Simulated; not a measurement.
# GaAs: energy over volume and cell shape, part 2 of 2

How does the energy of GaAs (F-43m, No. 216; 2 atoms in the cell) change over two coordinates at once? A grid of runs gives the map.

DFT PBEsol, scalar-relativistic, plane waves, PAW. The steps go on from the part before.

## Step 10: The run at (23.86 Å³, 1.000)

Input file input.yaml:

```yaml
crystal:
  lattice:
    - [0.0, 2.8787185657, 2.8787185657]
    - [2.8787185657, 0.0, 2.8787185657]
    - [2.8787185657, 2.8787185657, 0.0]
  atoms:
    - { symbol: Ga, position: [0.0, 0.0, 0.0] }
    - { symbol: As, position: [0.75, 0.75, 0.75] }
basis:
  ecutwfc: 420
kpoints:
  mp_grid: { grid: [12, 12, 12] }
hamiltonian:
  xc: pbesol
  pseudopotentials: { kind: paw, paw: { folder: soft_1 } }
scf:
  occupations: { method: gaussian, width: 0.05 }
output:
  forces: true
  stress: true
  eigenvalues: true
```

Launch:

```console
$ dft run input.yaml --threads 1 --pin off --max-ram 2048MiB --backend cpu --events-out ev --progress --plain --runs-dir out
```

The program printed, cut to the lines that bear on the results:

```text
[...]
SCF converged after 7 iterations
Free energy (F): -8556.846022 eV
[...]
E sigma→0 (E₀):  -8556.846001 eV
Entropy (-TS):   -0.000042 eV (-0.021 meV/atom)
Fermi energy:    7.125081 eV
[...]
--- Forces (eV/Å), atoms counted from 1 ---
  atom   1  Ga     0.00000000    -0.00000000    -0.00000000
  atom   2  As     0.00000000     0.00000000     0.00000000
[...]
--- Stress (GPa, compression-positive) ---
       -3.142276       0.000000      -0.000000
       -0.000000      -3.142276       0.000000
       -0.000000       0.000000      -3.142276
  P = ⅓ Tr σ = -3.1423 GPa (-31.423 kbar)
--- Band table (eV; the first three rows and the last of 72) ---
  k-point 0: bands = ["-28.0375", "-28.0375", "-28.0375", "-28.0297", "-28.0297", "-7.6071", "-7.6071", "-7.6071", "-7.5405", "-7.5405", "-5.2873", "7.0855", "7.0855", "7.0855", "7.1345", "10.7707", "10.7707", "10.7707"]
[...]
```

Run time: 3.8 s. Hardware: 1 thread of AMD EPYC 7R43 (Zen 3), shared host; peak memory 0.41 GiB.

Energy on the map's scale: 12 meV/atom.

## Step 11: Grid point (20.23 Å³, 1.000)

input.yaml: that of step 10 with these lines changed.

```diff
@@ -2,5 +2,5 @@
   lattice:
-    - [0.0, 2.8787185657, 2.8787185657]
-    - [2.8787185657, 0.0, 2.8787185657]
-    - [2.8787185657, 2.8787185657, 0.0]
+    - [0.0, 2.7249179337, 2.7249179337]
+    - [2.7249179337, 0.0, 2.7249179337]
+    - [2.7249179337, 2.7249179337, 0.0]
   atoms:
```

Launch:

```console
$ dft run input.yaml --threads 1 --pin off --max-ram 2048MiB --backend cpu --events-out ev --progress --plain --runs-dir out
```

The program printed, cut to the lines that bear on the results:

```text
Warning: <dir> the record states the generating functional pbe (its physics header spells it `PBE`), which answers neither for hamiltonian.xc's functional nor for the pbesol family's — results may be inconsistent (PPs are generated against a specific XC)
[...]
Warning: RAYON_NUM_THREADS=1 ignored (pool sized by the plan → 1); use --threads N
[...]
Pseudopotentials: kind: paw
Pseudopotential: Ga, paw, valence charge 13, recommended cutoff 420 eV (normal), <dir>
Pseudopotential: As, paw, valence charge 15, recommended cutoff 420 eV (normal), <dir>
Functional definition: PBEsol
[...]
Crystal: 2 atoms, lattice volume = 40.466 Å³
Basis set: ecut = 420 eV, 749 PW (Γ), exchange–correlation on 54×54×54 points (8 copies of the dense FFT grid, shifted against one another)
Bands: 18, of which v1, the nominal top of the filled ones, is band 14 counted from 1 (13 counted from 0)
Symmetry: 24 space group operations
Space group: F-43m (ITA 216), of the structure as read, at distance tolerance 3.4e-5 Å
k-points: 72 of 1728 (time reversal used)
[...]
SCF iter   1: F=—  HF=-8556.848368 eV  |F-HF|=—  |Δ(HF+E_count)|=         —  Δρ=4.61e-2  dr2=5.06e-1  ethr=3.10e-3  ⟨swp⟩=5.7  Hψ=6417  notcnv=0
[...]
SCF iter   7: F=-8556.731693 eV  HF=-8556.731693 eV  |F-HF|=7.58e-9  |Δ(HF+E_count)|=   1.13e-7  Δρ=1.20e-5  dr2=3.14e-8  ethr=3.57e-10  ⟨swp⟩=6.5  Hψ=6425  notcnv=0
[...]
SCF converged after 7 iterations
Free energy (F): -8556.731693 eV
[...]
E sigma→0 (E₀):  -8556.731693 eV
Fermi energy:    9.911868 eV
[...]
--- Forces (eV/Å), atoms counted from 1 ---
  atom   1  Ga     0.00000000    -0.00000000    -0.00000000
  atom   2  As     0.00000000     0.00000000    -0.00000000
[...]
--- Stress (GPa, compression-positive) ---
       10.188897      -0.000000      -0.000000
       -0.000000      10.188897       0.000000
       -0.000000       0.000000      10.188897
  P = ⅓ Tr σ = 10.1889 GPa (101.889 kbar)
--- Band table (eV; the first three rows and the last of 72) ---
  k-point 0: bands = ["-25.9882", "-25.9882", "-25.9882", "-25.9740", "-25.9740", "-5.6732", "-5.6732", "-5.6732", "-5.5626", "-5.5626", "-4.2568", "9.3483", "9.3483", "9.3483", "10.6406", "13.0661", "13.0661", "13.0661"]
[...]
```

Run time: 3.6 s. Hardware: 1 thread of AMD EPYC 7R43 (Zen 3), shared host; peak memory 0.41 GiB.

Energy on the map's scale: 69 meV/atom.

## Step 12: Point (25.06 Å³, 1.084)

input.yaml: that of step 11 with these lines changed.

```diff
@@ -2,5 +2,5 @@
   lattice:
-    - [0.0, 2.7249179337, 2.7249179337]
-    - [2.7249179337, 0.0, 2.7249179337]
-    - [2.7249179337, 2.7249179337, 0.0]
+    - [0.0, 2.8491398657, 2.8491398657]
+    - [2.8491398657, 0.0, 2.8491398657]
+    - [3.0081218702, 3.0081218702, -0.1589820045]
   atoms:
```

Launch:

```console
$ dft run input.yaml --threads 1 --pin off --max-ram 2048MiB --backend cpu --events-out ev --progress --plain --runs-dir out
```

The program printed, cut to the lines that bear on the results:

```text
[...]
SCF converged after 7 iterations
Free energy (F): -8556.714887 eV
[...]
E sigma→0 (E₀):  -8556.714866 eV
Entropy (-TS):   -0.000042 eV (-0.021 meV/atom)
Fermi energy:    6.567401 eV
[...]
--- Forces (eV/Å), atoms counted from 1 ---
  atom   1  Ga     0.11650805     0.11650805    -0.11650805
  atom   2  As    -0.11649307    -0.11649307     0.11649307
[...]
--- Stress (GPa, compression-positive) ---
       -4.909818      -2.496140       2.496140
       -2.496140      -4.909818       2.496140
        2.496140       2.496140      -4.909818
  P = ⅓ Tr σ = -4.9098 GPa (-49.098 kbar)
--- Band table (eV; the first three rows and the last of 189) ---
  k-point 0: bands = ["-28.5994", "-28.5968", "-28.5968", "-28.5879", "-28.5879", "-8.1593", "-8.1591", "-8.1591", "-8.1001", "-8.1001", "-5.5918", "5.9022", "6.4740", "6.5632", "6.5632", "9.6696", "10.4960", "10.4960"]
[...]
```

Run time: 9.6 s. Hardware: 1 thread of AMD EPYC 7R43 (Zen 3), shared host; peak memory 0.49 GiB.

On the map this point reads 78 meV/atom.

## Step 13: Energy over the grid

49 points were computed. Energies in meV/atom, from the relaxed crystal:

```tsv
length along [111] over the lengths across it, relative to the cubic cell ↓, volume per atom (Å³) →	19.02	20.23	21.44	22.65	23.86	25.06	26.27
1.128	312	190	121	92	93	116	155
1.084	238	125	64	43	50	78	122
1.041	191	84	28	11	22	54	101
1.000	175	69	16	0	12	45	93
0.961	192	85	29	12	23	54	102
0.923	247	133	72	49	56	84	127
0.886	343	218	147	116	114	135	173
```

The pressure (GPa) at each point:

| length along [111] over the lengths across it, relative to the cubic cell ↓, volume per atom (Å³) → | 19.02 | 20.23 | 21.44 | 22.65 | 23.86 | 25.06 | 26.27 |
| --- | --- | --- | --- | --- | --- | --- | --- |
| 1.128 | 20.5 | 12.3 | 6.2 | 1.7 | −1.7 | −4.2 | −6.1 |
| 1.084 | 19.2 | 11.2 | 5.2 | 0.8 | −2.5 | −4.9 | −6.7 |
| 1.041 | 18.4 | 10.4 | 4.6 | 0.2 | −3.0 | −5.3 | −7.1 |
| 1.000 | 18.1 | 10.2 | 4.4 | 0.0 | −3.1 | −5.5 | −7.2 |
| 0.961 | 18.4 | 10.4 | 4.6 | 0.2 | −3.0 | −5.3 | −7.1 |
| 0.923 | 19.3 | 11.3 | 5.3 | 0.9 | −2.4 | −4.8 | −6.6 |
| 0.886 | 20.9 | 12.7 | 6.5 | 2.0 | −1.5 | −4.0 | −5.9 |

## Step 14: Results

This closing draws on all 2 parts.

| quantity | value |
| --- | --- |
| lowest point | (22.65 Å³, 1.000), 0 meV/atom |
| highest computed point | (19.02 Å³, 0.886), 343 meV/atom above the lowest |
| pressure (GPa) | −7.2 at (26.27 Å³, 1.000) to 20.9 at (19.02 Å³, 0.886); 0.0 at the lowest point |
| time for all points | 7.8 min on 1 thread, shared host |
| step 3, run with scf.algorithm direct_min, preconditioner none, accuracy high, ecutwfc left out (against step 2) | 0.0 meV/atom |

In words: The lowest computed point is at (22.65 Å³, 1.000), which is the relaxed crystal itself. The grid shows no other well, apart from its symmetry copies. The highest computed point, (19.02 Å³, 0.886), lies 343 meV/atom above the lowest. Round the minimum the two coordinates are nearly uncoupled. The gap closes in part of the range. With the other coordinates free, the energies away from the reference would be the same or lower.

These are semilocal Kohn-Sham gaps, which aren't the measured quantity. Such gaps usually fall short of the measured ones. Counted by bands, a gap of 0.02 eV stays open on the mesh in one run that reads as metallic: the smearing reaches across it.
